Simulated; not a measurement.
# The first electron to leave Cm

Cm stands in [Rn] 5f8 7s2. From which sub-shell is an electron easiest to take? Each removal is a run of its own. The parent's configuration is the lowest that an earlier search found at this level.

Program: a radial shooting solver on a logarithmic mesh, Libxc functionals. Level of theory: scalar-relativistic Kohn-Sham, PBE, spin-polarised, spherical densities, finite nucleus; open shells are filled with parallel spins first. These are calculated values, not measurements, unless marked.

7 further runs of the same task are left out: 1 that didn't finish, 6 set aside as unsound or not needed.

**What was measured.**

From NIST: ionisation energy of Cm 5.99224 eV.

How close the calculation comes is told below.

## Step 1: The atom as given

```
element            : curium (Z = 96)
charge             : 0
electrons          : 96
configuration      : [Rn] 5f8 7s2
nuclear rms radius : 5.8153 fm
```

The outer shells:

Cm
```
[Rn] core
5f [↑↓][↑ ][↑ ][↑ ][↑ ][↑ ][↑ ]
7s [↑↓]
```

In the logs a row gives level, spin channel, occupation and eigenvalue; Etot, Ekin, Encl (electron-nucleus), Eh (Hartree) and Exc are energies, all in hartree; err is the last residual, it the number of iterations.

## Step 2: The parent, Cm

The run's settings:

```text
Z 96
configuration [Rn] 5f8 7s2
relativity scalar-relativistic
functional pbe,pbe
spin polarised
nucleus finite rms 5.8153 fm
c 137.035999084
```

What it wrote:

```text
1s      1   1.0000       -4729.53930510
2s      1   1.0000        -899.05125800
2p      1   3.0000        -735.74542562
3s      1   1.0000        -230.08175845
3p      1   3.0000        -185.18808462
3d      1   5.0000        -148.64836412
4s      1   1.0000         -60.03467980
4p      1   3.0000         -45.38695780
4d      1   5.0000         -31.49124667
4f      1   7.0000         -17.09064983
5s      1   1.0000         -13.55795569
5p      1   3.0000          -8.94569804
5d      1   5.0000          -4.31654002
5f      1   7.0000          -0.15775972
6s      1   1.0000          -1.97321308
6p      1   3.0000          -0.89071609
7s      1   1.0000          -0.14875368
1s      2   1.0000       -4729.53933720
2s      2   1.0000        -899.05061666
2p      2   3.0000        -735.74477666
3s      2   1.0000        -230.05727739
3p      2   3.0000        -185.16229047
3d      2   5.0000        -148.62819150
4s      2   1.0000         -60.01904848
4p      2   3.0000         -45.37409137
4d      2   5.0000         -31.47693984
4f      2   7.0000         -17.06741461
5s      2   1.0000         -13.48092983
5p      2   3.0000          -8.84484868
5d      2   5.0000          -4.19427089
5f      2   1.0000          -0.03965469
6s      2   1.0000          -1.85478972
6p      2   3.0000          -0.80449249
7s      2   1.0000          -0.13607006
Etot -31199.541720941055
Ekin 37332.799689800886
Encl -79570.74921097155
Eh 11548.551065377444
Exc -510.1432651478312
err 9.215757784289713e-09
it 15
```

5f down is the highest filled level (-1.079 eV).

Radial moments (bohr):

```csv
level,occupation,energy (eV),<r>,outermost maximum (interpolated),90 % within,nodes
6s up,1,-53.694,1.353,1.24,1.92,5
6s down,1,-50.471,1.366,1.24,1.95,5
6p up,3,-24.238,1.702,1.49,2.47,4
6p down,3,-21.891,1.738,1.51,2.53,4
5f up,7,-4.293,1.277,0.926,2.08,1
7s up,1,-4.048,3.977,3.34,5.89,6
7s down,1,-3.703,4.138,3.47,6.14,6
5f down,1,-1.079,1.383,0.926,2.33,1
```

The radial density on a logarithmic grid:

```csv
r (bohr),4πr²ρ (e/bohr)
0.000616,14.82
0.00100,27.78
0.00162,49.00
0.00264,80.58
0.00427,116.3
0.00696,139.6
0.0112,132.7
0.0182,124.7
0.0296,170.7
0.0478,182.3
0.0779,154.9
0.126,178.7
0.205,117.1
0.331,116.9
0.540,46.55
0.873,30.86
1.42,12.71
2.30,3.354
3.74,0.7898
6.05,0.1714
```

## Step 3: Remove 5f: [Rn] 5f7 7s2

Changes since step 2:

```diff
@@ -1,3 +1,3 @@
 Z 96
-configuration [Rn] 5f8 7s2
+configuration [Rn] 5f7 7s2
 relativity scalar-relativistic
```

What it wrote:

```text
1s      1   1.0000       -4729.99130290
2s      1   1.0000        -899.51214339
2p      1   3.0000        -736.20584675
3s      1   1.0000        -230.55441876
3p      1   3.0000        -185.66090030
3d      1   5.0000        -149.12021125
4s      1   1.0000         -60.50516956
4p      1   3.0000         -45.85687670
4d      1   5.0000         -31.96139258
4f      1   7.0000         -17.56277834
5s      1   1.0000         -14.03391732
5p      1   3.0000          -9.42114808
5d      1   5.0000          -4.78745990
5f      1   7.0000          -0.59208541
6s      1   1.0000          -2.39634217
6p      1   3.0000          -1.27803116
7s      1   1.0000          -0.39344191
1s      2   1.0000       -4729.99134927
2s      2   1.0000        -899.51133476
2p      2   3.0000        -736.20503150
3s      2   1.0000        -230.52396431
3p      2   3.0000        -185.62881453
3d      2   5.0000        -149.09511276
4s      2   1.0000         -60.48575860
4p      2   3.0000         -45.84088578
4d      2   5.0000         -31.94359058
4f      2   7.0000         -17.53386031
5s      2   1.0000         -13.93776115
5p      2   3.0000          -9.29549848
5d      2   5.0000          -4.63575857
5f      2   0.0000          -0.44228920
6s      2   1.0000          -2.25258630
6p      2   3.0000          -1.17393537
7s      2   1.0000          -0.37496814
Etot -31199.307104177286
Ekin 37332.89542509574
Encl -79527.76744666479
Eh 11505.297878574216
Exc -509.73296118245236
err 1.512555452107332e-08
it 15
```

E − E(parent) = 6.384 eV.

## Step 4: Remove 7s: [Rn] 5f8 7s1

Changes since step 3:

```diff
@@ -1,3 +1,3 @@
 Z 96
-configuration [Rn] 5f7 7s2
+configuration [Rn] 5f8 7s1
 relativity scalar-relativistic
```

What it wrote:

```text
1s      1   1.0000       -4729.77328218
2s      1   1.0000        -899.28448410
2p      1   3.0000        -735.97865490
3s      1   1.0000        -230.31436206
3p      1   3.0000        -185.42068130
3d      1   5.0000        -148.88098579
4s      1   1.0000         -60.26738657
4p      1   3.0000         -45.61968609
4d      1   5.0000         -31.72397554
4f      1   7.0000         -17.32330606
5s      1   1.0000         -13.79062623
5p      1   3.0000          -9.17848343
5d      1   5.0000          -4.54964403
5f      1   7.0000          -0.39202758
6s      1   1.0000          -2.20841317
6p      1   3.0000          -1.12703658
7s      1   1.0000          -0.35128748
1s      2   1.0000       -4729.77306816
2s      2   1.0000        -899.28369977
2p      2   3.0000        -735.97788588
3s      2   1.0000        -230.28980653
3p      2   3.0000        -185.39481957
3d      2   5.0000        -148.86073374
4s      2   1.0000         -60.25158465
4p      2   3.0000         -45.60661610
4d      2   5.0000         -31.70944219
4f      2   7.0000         -17.29987155
5s      2   1.0000         -13.71341161
5p      2   3.0000          -9.07739536
5d      2   5.0000          -4.42687391
5f      2   1.0000          -0.26957358
6s      2   1.0000          -2.08801495
6p      2   3.0000          -1.03460772
7s      2   0.0000          -0.30402723
Etot -31199.321323838038
Ekin 37332.538326076625
Encl -79548.18242549297
Eh 11526.335975721664
Exc -510.0132001433595
err 1.85631905412801e-08
it 15
```

E − E(parent) = 5.997 eV.

## Step 5: Remove 6p: [Hg] 5f8 6p5 7s2

Changes since step 4:

```diff
@@ -1,3 +1,3 @@
 Z 96
-configuration [Rn] 5f8 7s1
+configuration [Hg] 5f8 6p5 7s2
 relativity scalar-relativistic
```

What it wrote:

```text
1s      1   1.0000       -4729.93649709
2s      1   1.0000        -899.44076331
2p      1   3.0000        -736.13560060
3s      1   1.0000        -230.46512388
3p      1   3.0000        -185.57152282
3d      1   5.0000        -149.03184747
4s      1   1.0000         -60.41848191
4p      1   3.0000         -45.77087552
4d      1   5.0000         -31.87516758
4f      1   7.0000         -17.47407914
5s      1   1.0000         -13.94310594
5p      1   3.0000          -9.33210344
5d      1   5.0000          -4.70563277
5f      1   7.0000          -0.54257965
6s      1   1.0000          -2.36514852
6p      1   3.0000          -1.26481451
7s      1   1.0000          -0.39458395
1s      2   1.0000       -4729.93495903
2s      2   1.0000        -899.43932553
2p      2   3.0000        -736.13372414
3s      2   1.0000        -230.43910666
3p      2   3.0000        -185.54407006
3d      2   5.0000        -149.01019160
4s      2   1.0000         -60.40094833
4p      2   3.0000         -45.75610298
4d      2   5.0000         -31.85877668
4f      2   7.0000         -17.44852463
5s      2   1.0000         -13.86066679
5p      2   3.0000          -9.22564478
5d      2   5.0000          -4.57553783
5f      2   1.0000          -0.40199798
6s      2   1.0000          -2.21773532
6p      2   2.0000          -1.14628158
7s      2   1.0000          -0.37282922
Etot -31198.572427548002
Ekin 37331.80259437131
Encl -79532.77058966926
Eh 11512.231144794167
Exc -509.83557704421463
err 1.1892846524058543e-08
it 16
```

E − E(parent) = 26.376 eV.

## Step 6: Remove 6s: [Xe] 4f14 5d10 5f8 6s1 6p6 7s2

The run's settings:

```text
Z 96
configuration [Xe] 4f14 5d10 5f8 6s1 6p6 7s2
relativity scalar-relativistic
functional pbe,pbe
spin polarised
nucleus finite rms 5.8153 fm
c 137.035999084
```

What it wrote:

```text
1s      1   1.0000       -4729.99308089
2s      1   1.0000        -899.49261741
2p      1   3.0000        -736.18699251
3s      1   1.0000        -230.51498116
3p      1   3.0000        -185.62130795
3d      1   5.0000        -149.08159897
4s      1   1.0000         -60.46940867
4p      1   3.0000         -45.82187277
4d      1   5.0000         -31.92617712
4f      1   7.0000         -17.52486673
5s      1   1.0000         -13.99446199
5p      1   3.0000          -9.38396514
5d      1   5.0000          -4.75713900
5f      1   7.0000          -0.58183379
6s      1   1.0000          -2.39933966
6p      1   3.0000          -1.28540346
7s      1   1.0000          -0.39486788
1s      2   1.0000       -4729.99004380
2s      2   1.0000        -899.49023051
2p      2   3.0000        -736.18465325
3s      2   1.0000        -230.48757759
3p      2   3.0000        -185.59252960
3d      2   5.0000        -149.05876729
4s      2   1.0000         -60.45035356
4p      2   3.0000         -45.80541240
4d      2   5.0000         -31.90786215
4f      2   7.0000         -17.49721438
5s      2   1.0000         -13.90843272
5p      2   3.0000          -9.27205368
5d      2   5.0000          -4.61777646
5f      2   1.0000          -0.43277865
6s      2   0.0000          -2.24339995
6p      2   3.0000          -1.17017407
7s      2   1.0000          -0.37682622
Etot -31197.50087707074
Ekin 37329.85254208661
Encl -79525.43998589808
Eh 11507.867440935235
Exc -509.7808741945119
err 1.2272834014649726e-08
it 15
```

E − E(parent) = 55.534 eV.

## Step 7: Ion rearranged (move 5f to 7p after a removal): [Rn] 5f7 7s1 7p1

The run's settings:

```text
Z 96
configuration [Rn] 5f7 7s1 7p1
relativity scalar-relativistic
functional pbe,pbe
spin polarised
nucleus finite rms 5.8153 fm
c 137.035999084
```

What it wrote:

```text
1s      1   1.0000       -4730.04315952
2s      1   1.0000        -899.56383721
2p      1   3.0000        -736.25750274
3s      1   1.0000        -230.60623762
3p      1   3.0000        -185.71271519
3d      1   5.0000        -149.17202358
4s      1   1.0000         -60.55708683
4p      1   3.0000         -45.90879591
4d      1   5.0000         -32.01332766
4f      1   7.0000         -17.61472118
5s      1   1.0000         -14.08593012
5p      1   3.0000          -9.47307960
5d      1   5.0000          -4.83938655
5f      1   7.0000          -0.64408031
6s      1   1.0000          -2.44865842
6p      1   3.0000          -1.33006971
7s      1   1.0000          -0.43999322
7p      1   1.0000          -0.25869364
1s      2   1.0000       -4730.04271255
2s      2   1.0000        -899.56275294
2p      2   3.0000        -736.25638576
3s      2   1.0000        -230.57547818
3p      2   3.0000        -185.68031613
3d      2   5.0000        -149.14662359
4s      2   1.0000         -60.53722010
4p      2   3.0000         -45.89231065
4d      2   5.0000         -31.99497946
4f      2   7.0000         -17.58525179
5s      2   1.0000         -13.98875853
5p      2   3.0000          -9.34627748
5d      2   5.0000          -4.68599968
5f      2   0.0000          -0.48900890
6s      2   1.0000          -2.30047522
6p      2   3.0000          -1.21701291
7s      2   0.0000          -0.37346784
7p      2   0.0000          -0.18701761
Etot -31199.17041283481
Ekin 37332.67765523289
Encl -79522.591281762
Eh 11500.458583156684
Exc -509.7153694623858
err 4.7959095120993814e-09
it 16
```

E − E(parent) = 10.104 eV.

## Step 8: Ion rearranged (move 5f to 6d after a removal): [Rn] 5f7 6d1 7s1

The run's settings:

```text
Z 96
configuration [Rn] 5f7 6d1 7s1
relativity scalar-relativistic
functional pbe,pbe
spin polarised
nucleus finite rms 5.8153 fm
c 137.035999084
```

What it wrote:

```text
1s      1   1.0000       -4729.93665847
2s      1   1.0000        -899.45613193
2p      1   3.0000        -736.14973262
3s      1   1.0000        -230.49969308
3p      1   3.0000        -185.60619251
3d      1   5.0000        -149.06535373
4s      1   1.0000         -60.45064875
4p      1   3.0000         -45.80230472
4d      1   5.0000         -31.90680891
4f      1   7.0000         -17.50833054
5s      1   1.0000         -13.97923579
5p      1   3.0000          -9.36587437
5d      1   5.0000          -4.73099976
5f      1   7.0000          -0.53719349
6s      1   1.0000          -2.33907818
6p      1   3.0000          -1.22919690
6d      1   1.0000          -0.31318704
7s      1   1.0000          -0.38334442
1s      2   1.0000       -4729.93646879
2s      2   1.0000        -899.45463238
2p      2   3.0000        -736.14833341
3s      2   1.0000        -230.46912846
3p      2   3.0000        -185.57399497
3d      2   5.0000        -149.03992419
4s      2   1.0000         -60.43072767
4p      2   3.0000         -45.78578034
4d      2   5.0000         -31.88837336
4f      2   7.0000         -17.47885223
5s      2   1.0000         -13.88193342
5p      2   3.0000          -9.23925396
5d      2   5.0000          -4.57817259
5f      2   0.0000          -0.37998588
6s      2   1.0000          -2.18733591
6p      2   3.0000          -1.10726041
6d      2   0.0000          -0.23273134
7s      2   0.0000          -0.31303278
Etot -31199.28353833848
Ekin 37332.73542450534
Encl -79532.72643473753
Eh 11510.560108849524
Exc -509.85263695581637
err 1.0832553409700283e-08
it 16
```

E − E(parent) = 7.026 eV.

## Step 9: Results

```csv
case,final configuration,Δ-SCF (eV),−ε of the level emptied (eV)
remove 7s,[Rn] 5f8 7s1,5.997,3.703
remove 5f,[Rn] 5f7 7s2,6.384,1.079
ion rearranged (move 5f to 6d after a removal),[Rn] 5f7 6d1 7s1,7.026,-
ion rearranged (move 5f to 7p after a removal),[Rn] 5f7 7s1 7p1,10.104,-
remove 6p,[Hg] 5f8 6p5 7s2,26.376,21.891
remove 6s,[Xe] 4f14 5d10 5f8 6s1 6p6 7s2,55.534,50.471
```

The 7s electron leaves first, at 5.997 eV; the next cheapest, 5f, costs 6.384 eV. The highest eigenvalue of the parent belongs to 5f down, so the eigenvalues alone would have pointed elsewhere. NIST lists 5.992 eV (measured); its ground configuration differs from the one found lowest here for the parent and the ion. Open shells are spherical and high-spin; term and fine-structure splittings are not resolved. Spin-orbit splitting is averaged out at the scalar-relativistic level.

Run times: 7 timed runs behind this took 0.37 to 0.4 s of wall time each (median 0.38 s), on one thread (processor not recorded).
